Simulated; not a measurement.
# GaPNH (triplet): PBE, r2SCAN, PBE0, B3LYP, wB97X-V over vertical spin and charge gaps and displaced geometries, cc-pVDZ, part 2 of 3

Gaussian basis; cc-pVDZ, all electrons in the functionals. The steps go on from the part before.

**15. r2SCAN, displaced geometry v2**

in.yaml

```yaml
crystal:
  periodic: [false, false, false]
  atoms:
    - {symbol: Ga, position_ang: [0.054862, 0.069419, 1.070557]}
    - {symbol: P, position_ang: [-0.110013, 0.234511, -2.072868]}
    - {symbol: N, position_ang: [-0.033392, -0.734814, -0.687816]}
    - {symbol: H, position_ang: [0.049716, -1.797165, -0.797544]}
basis:
  gaussian: {orbitals: cc-pVDZ}
magnetization: {spin_polarized: true, initial_magnetization: 2}
hamiltonian: {xc: {name: r2SCAN}}
output: {forces: true}
```

Command:

```
> dft run in.yaml --threads 1 --pin off --events-out ev --progress --plain --max-ram 2393MiB
```

What it wrote:

```text
Functional definition: r2SCAN
  name "r2SCAN"
  cite "Furness, Kaplan, Ning, Perdew & Sun, J. Phys. Chem. Lett. 11, 8208 (2020) doi:10.1021/acs.jpclett.0c02405"
  cite "Furness, Kaplan, Ning, Perdew & Sun, J. Phys. Chem. Lett. 11, 9248 (2020) doi:10.1021/acs.jpclett.0c03077"
  parent r2scan
  parameter k0 = 0.174
  parameter k1 = 0.065
  parameter a1 = 4.9479
  exchange = r2scan_x(k0 = k0, k1 = k1, a1 = a1)
  correlation = r2scan_c
698 factors; integrals over basis functions are off by at most 9.6e-4 eV
mean field evaluation 1: about -63162.2517 eV, gradient 4.1e1 eV
mean field evaluation 2: about -63113.7478 eV, gradient 9.0e1 eV
mean field evaluation 4: about -63169.1134 eV, gradient 3.2e0 eV
mean field evaluation 8: about -63169.2019 eV, gradient 9.1e-2 eV
mean field evaluation 16: about -63169.2020 eV, gradient 1.1e-4 eV
mean field -63169.20198918 eV, -2321.4253554796 hartree, gradient 5.0e-5 eV, S^2 2.009623; 1 other end points of the search recorded, 0 dependent functions left out
the calculation of the forces begins
reference -63169.20200094 eV, -2321.4253559117 hartree; 28, 26 occupied and 36, 38 virtual orbitals, 698 factors
Total energy: -63169.20200094 eV, -2321.4253559117 hartree
Atom 0 at     0.054862     0.069419     1.070557 Å, force    -0.010879    -0.008735     0.053302 eV/Å
Atom 1 at    -0.110013     0.234511    -2.072868 Å, force    -0.031900     0.167201    -0.469171 eV/Å
Atom 2 at    -0.033392    -0.734814    -0.687816 Å, force     0.193119    -1.766270     0.405090 eV/Å
Atom 3 at     0.049716    -1.797165    -0.797544 Å, force    -0.150339     1.607804     0.010780 eV/Å
Dipole moment:     0.040698    -0.308995     0.257406 e Å
```

It took 8.5 s on 1 thread of Arm Neoverse V1, shared host.

From the report: ⟨S²⟩ of the determinant 2.010 (pure triplet: 2.00).

From charge 0, triplet: +3.0 kJ/mol.

**16. PBE0, charge 0, triplet**

in.yaml

```yaml
crystal:
  periodic: [false, false, false]
  atoms:
    - {symbol: Ga, position_ang: [0.000000, 0.068058, 1.074262]}
    - {symbol: P, position_ang: [0.000000, 0.224776, -2.080757]}
    - {symbol: N, position_ang: [0.000000, -0.712125, -0.687525]}
    - {symbol: H, position_ang: [0.000000, -1.719206, -0.815467]}
basis:
  gaussian: {orbitals: cc-pVDZ}
magnetization: {spin_polarized: true, initial_magnetization: 2}
hamiltonian: {xc: {name: PBE0}}
output: {forces: true, orbitals: {seedname: orbitals}}
```

Same command.

What it wrote:

```text
Functional definition: PBE0
  name "PBE0"
  cite "Adamo & Barone, J. Chem. Phys. 110, 6158 (1999) doi:10.1063/1.478522"
  cite "Perdew, Burke & Ernzerhof, Phys. Rev. Lett. 77, 3865 (1996) doi:10.1103/PhysRevLett.77.3865"
  parent pbe
  parameter a = 0.25
  parameter kappa = 0.804
  parameter beta = 0.06672455060314922
  exchange = (1 - a)*pbe_x(kappa = kappa, mu = beta*pi^2/3) + a*exact_x
  correlation = pbe_c(beta = beta)
696 factors; integrals over basis functions are off by at most 1.4e-3 eV
mean field evaluation 1: about -63153.2587 eV, gradient 3.7e1 eV
mean field evaluation 2: about -63127.1359 eV, gradient 7.4e1 eV
mean field evaluation 4: about -63158.9468 eV, gradient 1.3e0 eV
mean field evaluation 8: about -63159.0361 eV, gradient 5.4e-2 eV
mean field evaluation 16: about -63159.0362 eV, gradient 3.5e-4 eV
mean field -63159.03617061 eV, -2321.0517685378 hartree, gradient 7.1e-5 eV, S^2 2.007273; 0 other end points of the search recorded, 0 dependent functions left out
the calculation of the forces begins
reference -63159.03619500 eV, -2321.0517694338 hartree; 28, 26 occupied and 36, 38 virtual orbitals, 696 factors
Total energy: -63159.03619500 eV, -2321.0517694338 hartree
Atom 0 at     0.000000     0.068058     1.074262 Å, force     0.000000     0.053799     0.181813 eV/Å
Atom 1 at     0.000000     0.224776    -2.080757 Å, force    -0.000000     0.457509    -0.750646 eV/Å
Atom 2 at     0.000000    -0.712125    -0.687525 Å, force     0.000000    -0.131478     0.635756 eV/Å
Atom 3 at     0.000000    -1.719206    -0.815467 Å, force     0.000000    -0.379830    -0.066922 eV/Å
Dipole moment:     0.000000    -0.297444     0.289874 e Å
```

It took 4.4 s on 1 thread of Arm Neoverse V1, shared host.

From the report: ⟨S²⟩ of the determinant 2.007 (pure triplet: 2.00).

The fields below are evaluated on a grid from the run's orbitals.

Frontier orbitals at PBE0/cc-pVDZ (alpha spin), with the share of their density that lies nearest to each atom:

```csv
orbital,energy (eV),lies on
HOMO,-4.86,P2 68 %; N3 22 %; Ga1 7 %
LUMO,-1.56,Ga1 85 %
```

ELF in a plane through or near 4 of the atoms.

Ten even steps from ' ' (0.00) to '@' (0.99):
```
                                                        
                                                        
                                                        
                        ....                            
                    ::++##%%++::                        
                    ==%%@@@@%%==                        
                    ==%%@@@@%%++..      ::--==--::      
        ..::::..    ::##@@@@%%++::......--**%%%%##--    
      ..--======::..::**%%####**==::..::::==##@@@@**::  
      --++######**++++##**::::%%++::..::..::++%%@@@@**..
      ==**%%%%%%==..--##%%**####--::++**++::==##@@@@##--
    ..==##%%%%++--##==::****++==..--**++++::==##@@@@%%==
      --**%%%%++--%%==..==--::......==++----++%%@@@@%%--
      ::==**####==::--++**--    ......::--++%%@@@@@@**..
        ::==**##%%@@@@%%##==    ..::==**##@@@@@@@@**::  
        ..::==**##%%%%%%##==      --**%%@@@@@@@@%%--..  
            ::--++**##**++--      ..==%%%%%%##++--      
              ....::--::::            ::::....          
                                                        
                                                        
```
The map spans 8.7 Å across and 7.5 Å up, centred on the molecule. Atoms in the plane (x, y in Å): Ga1 (1.7, -0.5), P2 (-1.4, -0.8), N3 (-0.1, 0.2), H4 (-0.3, 1.2).

On the surface of density 0.002 e/bohr³ the electrostatic potential runs from -0.60 V near P2 to 1.82 V near Ga1.

The spin density lies nearest to P2 81 %; N3 10 %.

**17. PBE0, charge 0, singlet**

Changes to in.yaml since step 16:

```diff
@@ -9,3 +9,3 @@
   gaussian: {orbitals: cc-pVDZ}
-magnetization: {spin_polarized: true, initial_magnetization: 2}
+magnetization: {spin_polarized: true, initial_magnetization: 0}
 hamiltonian: {xc: {name: PBE0}}
```

The command is unchanged.

What it wrote:

```text
Functional definition: PBE0
  name "PBE0"
  cite "Adamo & Barone, J. Chem. Phys. 110, 6158 (1999) doi:10.1063/1.478522"
  cite "Perdew, Burke & Ernzerhof, Phys. Rev. Lett. 77, 3865 (1996) doi:10.1103/PhysRevLett.77.3865"
  parent pbe
  parameter a = 0.25
  parameter kappa = 0.804
  parameter beta = 0.06672455060314922
  exchange = (1 - a)*pbe_x(kappa = kappa, mu = beta*pi^2/3) + a*exact_x
  correlation = pbe_c(beta = beta)
696 factors; integrals over basis functions are off by at most 1.4e-3 eV
mean field evaluation 1: about -63153.2372 eV, gradient 3.6e1 eV
mean field evaluation 2: about -63131.3900 eV, gradient 7.1e1 eV
mean field evaluation 4: about -63158.4926 eV, gradient 4.6e0 eV
mean field evaluation 8: about -63158.7335 eV, gradient 9.5e-2 eV
mean field evaluation 16: about -63158.7336 eV, gradient 8.6e-5 eV
mean field evaluation 32: about -63158.5287 eV, gradient 3.0e0 eV
mean field -63158.96289330 eV, -2321.0490756460 hartree, gradient 1.0e-5 eV, S^2 0.756470; 6 other end points of the search recorded, 0 dependent functions left out
the calculation of the forces begins
reference -63158.96291685 eV, -2321.0490765115 hartree; 27, 27 occupied and 37, 37 virtual orbitals, 696 factors
Total energy: -63158.96291685 eV, -2321.0490765115 hartree
Atom 0 at     0.000000     0.068058     1.074262 Å, force     0.000000     0.424531     0.200064 eV/Å
Atom 1 at     0.000000     0.224776    -2.080757 Å, force    -0.000000     0.305136     0.082770 eV/Å
Atom 2 at     0.000000    -0.712125    -0.687525 Å, force     0.000000    -0.295852    -0.139173 eV/Å
Atom 3 at     0.000000    -1.719206    -0.815467 Å, force    -0.000000    -0.433815    -0.143662 eV/Å
Dipole moment:     0.000000    -0.335627     0.313816 e Å
```

Run time: 12 s. Hardware: 1 thread of Arm Neoverse V1, shared host.

From the report: ⟨S²⟩ of the determinant 0.756 (pure singlet: 0.00). The determinant of PBE0 (⟨S²⟩ 0.76) is far from a pure spin state, so its energy mixes those of several spin states; that is harmless only where they are near-degenerate.

From charge 0, triplet: +7.1 kJ/mol.

**18. PBE0, charge 0, quintet**

Changes to in.yaml since step 17:

```diff
@@ -9,3 +9,3 @@
   gaussian: {orbitals: cc-pVDZ}
-magnetization: {spin_polarized: true, initial_magnetization: 0}
+magnetization: {spin_polarized: true, initial_magnetization: 4}
 hamiltonian: {xc: {name: PBE0}}
```

Same command.

What it wrote:

```text
Functional definition: PBE0
  name "PBE0"
  cite "Adamo & Barone, J. Chem. Phys. 110, 6158 (1999) doi:10.1063/1.478522"
  cite "Perdew, Burke & Ernzerhof, Phys. Rev. Lett. 77, 3865 (1996) doi:10.1103/PhysRevLett.77.3865"
  parent pbe
  parameter a = 0.25
  parameter kappa = 0.804
  parameter beta = 0.06672455060314922
  exchange = (1 - a)*pbe_x(kappa = kappa, mu = beta*pi^2/3) + a*exact_x
  correlation = pbe_c(beta = beta)
696 factors; integrals over basis functions are off by at most 1.4e-3 eV
mean field evaluation 1: about -63150.8425 eV, gradient 3.4e1 eV
mean field evaluation 2: about -63123.2974 eV, gradient 7.3e1 eV
mean field evaluation 4: about -63155.8245 eV, gradient 1.6e0 eV
mean field evaluation 8: about -63155.9265 eV, gradient 9.3e-2 eV
mean field evaluation 16: about -63155.9266 eV, gradient 3.3e-4 eV
mean field -63155.92662271 eV, -2320.9374947601 hartree, gradient 2.0e-5 eV, S^2 6.008691; 1 other end points of the search recorded, 0 dependent functions left out
the calculation of the forces begins
reference -63155.92664902 eV, -2320.9374957267 hartree; 29, 25 occupied and 35, 39 virtual orbitals, 696 factors
Total energy: -63155.92664902 eV, -2320.9374957267 hartree
Atom 0 at     0.000000     0.068058     1.074262 Å, force     0.000000    -0.678911    -0.705219 eV/Å
Atom 1 at     0.000000     0.224776    -2.080757 Å, force    -0.000000     0.573748    -1.236131 eV/Å
Atom 2 at     0.000000    -0.712125    -0.687525 Å, force     0.000000     0.450483     1.700110 eV/Å
Atom 3 at     0.000000    -1.719206    -0.815467 Å, force    -0.000000    -0.345321     0.241240 eV/Å
Dipole moment:     0.000000    -0.173814     0.212080 e Å
```

Run time: 6 s. Hardware: 1 thread of Arm Neoverse V1, shared host.

From the report: ⟨S²⟩ of the determinant 6.009 (pure quintet: 6.00).

From charge 0, triplet: +300.0 kJ/mol.

**19. PBE0, charge 1, doublet**

Changes to in.yaml since step 18:

```diff
@@ -9,3 +9,4 @@
   gaussian: {orbitals: cc-pVDZ}
-magnetization: {spin_polarized: true, initial_magnetization: 4}
+total_charge: 1
+magnetization: {spin_polarized: true, initial_magnetization: 1}
 hamiltonian: {xc: {name: PBE0}}
```

Same command.

What it wrote:

```text
Functional definition: PBE0
  name "PBE0"
  cite "Adamo & Barone, J. Chem. Phys. 110, 6158 (1999) doi:10.1063/1.478522"
  cite "Perdew, Burke & Ernzerhof, Phys. Rev. Lett. 77, 3865 (1996) doi:10.1103/PhysRevLett.77.3865"
  parent pbe
  parameter a = 0.25
  parameter kappa = 0.804
  parameter beta = 0.06672455060314922
  exchange = (1 - a)*pbe_x(kappa = kappa, mu = beta*pi^2/3) + a*exact_x
  correlation = pbe_c(beta = beta)
696 factors; integrals over basis functions are off by at most 1.4e-3 eV
mean field evaluation 1: about -63134.3673 eV, gradient 6.3e1 eV
mean field evaluation 2: about -63059.2787 eV, gradient 1.1e2 eV
mean field evaluation 4: about -63151.1455 eV, gradient 9.6e0 eV
mean field evaluation 8: about -63151.9441 eV, gradient 1.3e-1 eV
mean field evaluation 16: about -63151.9452 eV, gradient 4.4e-3 eV
mean field -63151.94521065 eV, -2320.7911805656 hartree, gradient 3.8e-5 eV, S^2 0.761915; 1 other end points of the search recorded, 0 dependent functions left out
the calculation of the forces begins
reference -63151.94523359 eV, -2320.7911814086 hartree; 27, 26 occupied and 37, 38 virtual orbitals, 696 factors
Total energy: -63151.94523359 eV, -2320.7911814086 hartree
Atom 0 at     0.000000     0.068058     1.074262 Å, force     0.000000     1.025495     2.598107 eV/Å
Atom 1 at     0.000000     0.224776    -2.080757 Å, force     0.000000    -1.536793     1.943761 eV/Å
Atom 2 at     0.000000    -0.712125    -0.687525 Å, force    -0.000000     1.333805    -4.338370 eV/Å
Atom 3 at     0.000000    -1.719206    -0.815467 Å, force     0.000000    -0.822507    -0.203498 eV/Å
Dipole moment:     0.000000    -0.229083    -0.648724 e Å
```

Wall time 5.5 s (1 thread of Arm Neoverse V1, shared host).

From the report: ⟨S²⟩ of the determinant 0.762 (pure doublet: 0.75).

From charge 0, triplet: +684.2 kJ/mol.

**20. PBE0, charge 1, quartet**

Changes to in.yaml since step 19:

```diff
@@ -10,4 +10,4 @@
 total_charge: 1
-magnetization: {spin_polarized: true, initial_magnetization: 1}
+magnetization: {spin_polarized: true, initial_magnetization: 3}
 hamiltonian: {xc: {name: PBE0}}
-output: {forces: true, orbitals: {seedname: orbitals}}
+output: {orbitals: {seedname: orbitals}}
```

The command is unchanged.

What it wrote, shortened:

```text
Functional definition: PBE0
  name "PBE0"
  cite "Adamo & Barone, J. Chem. Phys. 110, 6158 (1999) doi:10.1063/1.478522"
  cite "Perdew, Burke & Ernzerhof, Phys. Rev. Lett. 77, 3865 (1996) doi:10.1103/PhysRevLett.77.3865"
  parent pbe
[...]
696 factors; integrals over basis functions are off by at most 1.4e-3 eV
[...]
mean field -63149.88495079 eV, -2320.7154674120 hartree, gradient 2.7e-5 eV, S^2 3.760877; 3 other end points of the search recorded, 0 dependent functions left out
reference -63149.88497790 eV, -2320.7154684084 hartree; 28, 25 occupied and 36, 39 virtual orbitals, 696 factors
Total energy: -63149.88497790 eV, -2320.7154684084 hartree
```

Wall time 5.5 s (1 thread of Arm Neoverse V1, shared host).

From the report: ⟨S²⟩ of the determinant 3.761 (pure quartet: 3.75).

From charge 0, triplet: +883.0 kJ/mol.

**21. PBE0, displaced geometry v1**

in.yaml

```yaml
crystal:
  periodic: [false, false, false]
  atoms:
    - {symbol: Ga, position_ang: [-0.004997, 0.067325, 1.083965]}
    - {symbol: P, position_ang: [-0.005831, 0.207900, -2.082208]}
    - {symbol: N, position_ang: [0.042133, -0.669691, -0.731589]}
    - {symbol: H, position_ang: [-0.060643, -1.739586, -0.829728]}
basis:
  gaussian: {orbitals: cc-pVDZ}
magnetization: {spin_polarized: true, initial_magnetization: 2}
hamiltonian: {xc: {name: PBE0}}
output: {orbitals: {seedname: orbitals}}
```

The command is unchanged.

What it wrote, shortened:

```text
Functional definition: PBE0
  name "PBE0"
  cite "Adamo & Barone, J. Chem. Phys. 110, 6158 (1999) doi:10.1063/1.478522"
  cite "Perdew, Burke & Ernzerhof, Phys. Rev. Lett. 77, 3865 (1996) doi:10.1103/PhysRevLett.77.3865"
  parent pbe
[...]
698 factors; integrals over basis functions are off by at most 9.7e-4 eV
[...]
mean field -63158.84673690 eV, -2321.0448069771 hartree, gradient 6.6e-5 eV, S^2 2.007408; 0 other end points of the search recorded, 0 dependent functions left out
reference -63158.84676167 eV, -2321.0448078876 hartree; 28, 26 occupied and 36, 38 virtual orbitals, 698 factors
Total energy: -63158.84676167 eV, -2321.0448078876 hartree
```

Run time: 4 s. Hardware: 1 thread of Arm Neoverse V1, shared host.

From the report: ⟨S²⟩ of the determinant 2.007 (pure triplet: 2.00).

From charge 0, triplet: +18.3 kJ/mol.

**22. PBE0, displaced geometry v2**

in.yaml

```yaml
crystal:
  periodic: [false, false, false]
  atoms:
    - {symbol: Ga, position_ang: [0.054862, 0.069419, 1.070557]}
    - {symbol: P, position_ang: [-0.110013, 0.234511, -2.072868]}
    - {symbol: N, position_ang: [-0.033392, -0.734814, -0.687816]}
    - {symbol: H, position_ang: [0.049716, -1.797165, -0.797544]}
basis:
  gaussian: {orbitals: cc-pVDZ}
magnetization: {spin_polarized: true, initial_magnetization: 2}
hamiltonian: {xc: {name: PBE0}}
output: {forces: true, orbitals: {seedname: orbitals}}
```

The command is unchanged.

What it wrote:

```text
Functional definition: PBE0
  name "PBE0"
  cite "Adamo & Barone, J. Chem. Phys. 110, 6158 (1999) doi:10.1063/1.478522"
  cite "Perdew, Burke & Ernzerhof, Phys. Rev. Lett. 77, 3865 (1996) doi:10.1103/PhysRevLett.77.3865"
  parent pbe
  parameter a = 0.25
  parameter kappa = 0.804
  parameter beta = 0.06672455060314922
  exchange = (1 - a)*pbe_x(kappa = kappa, mu = beta*pi^2/3) + a*exact_x
  correlation = pbe_c(beta = beta)
698 factors; integrals over basis functions are off by at most 9.6e-4 eV
mean field evaluation 1: about -63153.4282 eV, gradient 3.6e1 eV
mean field evaluation 2: about -63127.1028 eV, gradient 7.4e1 eV
mean field evaluation 4: about -63158.9096 eV, gradient 1.4e0 eV
mean field evaluation 8: about -63158.9971 eV, gradient 5.2e-2 eV
mean field evaluation 16: about -63158.9971 eV, gradient 3.5e-4 eV
mean field -63158.99713458 eV, -2321.0503339898 hartree, gradient 7.5e-5 eV, S^2 2.007408; 0 other end points of the search recorded, 0 dependent functions left out
the calculation of the forces begins
reference -63158.99715924 eV, -2321.0503348962 hartree; 28, 26 occupied and 36, 38 virtual orbitals, 698 factors
Total energy: -63158.99715924 eV, -2321.0503348962 hartree
Atom 0 at     0.054862     0.069419     1.070557 Å, force    -0.009770    -0.006556     0.056421 eV/Å
Atom 1 at    -0.110013     0.234511    -2.072868 Å, force    -0.026607     0.114768    -0.397068 eV/Å
Atom 2 at    -0.033392    -0.734814    -0.687816 Å, force     0.195726    -1.853043     0.319529 eV/Å
Atom 3 at     0.049716    -1.797165    -0.797544 Å, force    -0.159349     1.744832     0.021118 eV/Å
Dipole moment:     0.042592    -0.297956     0.287023 e Å
```

Run time: 4.6 s. Hardware: 1 thread of Arm Neoverse V1, shared host.

From the report: ⟨S²⟩ of the determinant 2.007 (pure triplet: 2.00).

From charge 0, triplet: +3.8 kJ/mol.

The fields below are evaluated on a grid from the run's orbitals.

Frontier orbitals at PBE0/cc-pVDZ (alpha spin), with the share of their density that lies nearest to each atom:

```csv
orbital,energy (eV),lies on
HOMO,-4.87,P2 67 %; N3 23 %; Ga1 7 %
LUMO,-1.54,Ga1 85 %; P2 6 %
```

ELF in a plane through or near 4 of the atoms.

Ten even steps from ' ' (0.00) to '@' (0.99):
```
                                                        
                                                        
                ..::::::..            ........          
            ..--==******++::      ..==##%%##**++::      
        ..::==**##%%%%%%##==      --**%%@@@@@@@@%%--    
      ..::==**##%%%%%%%%##==    ..::--++**%%@@@@@@##--  
      ::==**####++::--****--    ....::::==**%%@@@@@@**..
      --**%%%%==--##==::==--........--++--::++%%@@@@##--
    ..==##%%%%++::++::--##****==..--++==**::==##@@@@%%--
      ==**%%%%%%++--==%%%%++##%%==::++++==::==##@@@@##--
      --++######**++++##**::::%%++....::::::++%%@@@@**::
      ..--======--::--**##****##++::....::==##@@@@**--  
          ....      --%%@@@@%%++::..  ..--++####**::    
                    ++@@@@@@@@**..      ..::::::..      
                    ++%%@@@@%%++..                      
                    ::**%%%%**::                        
                        ....                            
                                                        
                                                        
                                                        
```
The map spans 8.7 Å across and 7.7 Å up, centred on the molecule. Atoms in the plane (x, y in Å): Ga1 (1.7, 0.5), P2 (-1.4, 0.9), N3 (-0.1, -0.2), H4 (-0.2, -1.2).

On the surface of density 0.002 e/bohr³ the electrostatic potential runs from -0.60 V near P2 to 1.81 V near Ga1.

The spin density lies nearest to P2 81 %; N3 10 %.

**23. B3LYP, charge 0, triplet**

in.yaml

```yaml
crystal:
  periodic: [false, false, false]
  atoms:
    - {symbol: Ga, position_ang: [0.000000, 0.068058, 1.074262]}
    - {symbol: P, position_ang: [0.000000, 0.224776, -2.080757]}
    - {symbol: N, position_ang: [0.000000, -0.712125, -0.687525]}
    - {symbol: H, position_ang: [0.000000, -1.719206, -0.815467]}
basis:
  gaussian: {orbitals: cc-pVDZ}
magnetization: {spin_polarized: true, initial_magnetization: 2}
hamiltonian: {xc: {name: B3LYP}}
```

Launched as before.

What it wrote, shortened:

```text
Functional definition: B3LYP
  name "B3LYP"
  cite "Stephens, Devlin, Chabalowski & Frisch, J. Phys. Chem. 98, 11623 (1994) doi:10.1021/j100096a001"
  cite "Becke, Phys. Rev. A 38, 3098 (1988) doi:10.1103/PhysRevA.38.3098"
  cite "Lee, Yang & Parr, Phys. Rev. B 37, 785 (1988) doi:10.1103/PhysRevB.37.785"
  cite "Vosko, Wilk & Nusair, Can. J. Phys. 58, 1200 (1980) doi:10.1139/p80-159"
[...]
696 factors; integrals over basis functions are off by at most 1.4e-3 eV
[...]
mean field -63173.03268837 eV, -2321.5661310780 hartree, gradient 3.6e-5 eV, S^2 2.005196; 0 other end points of the search recorded, 0 dependent functions left out
reference -63173.03290089 eV, -2321.5661388879 hartree; 28, 26 occupied and 36, 38 virtual orbitals, 696 factors
Total energy: -63173.03290089 eV, -2321.5661388879 hartree
```

It took 3.5 s on 1 thread of Arm Neoverse V1, shared host.

From the report: ⟨S²⟩ of the determinant 2.005 (pure triplet: 2.00).

(Continued in part 3 of 3.)
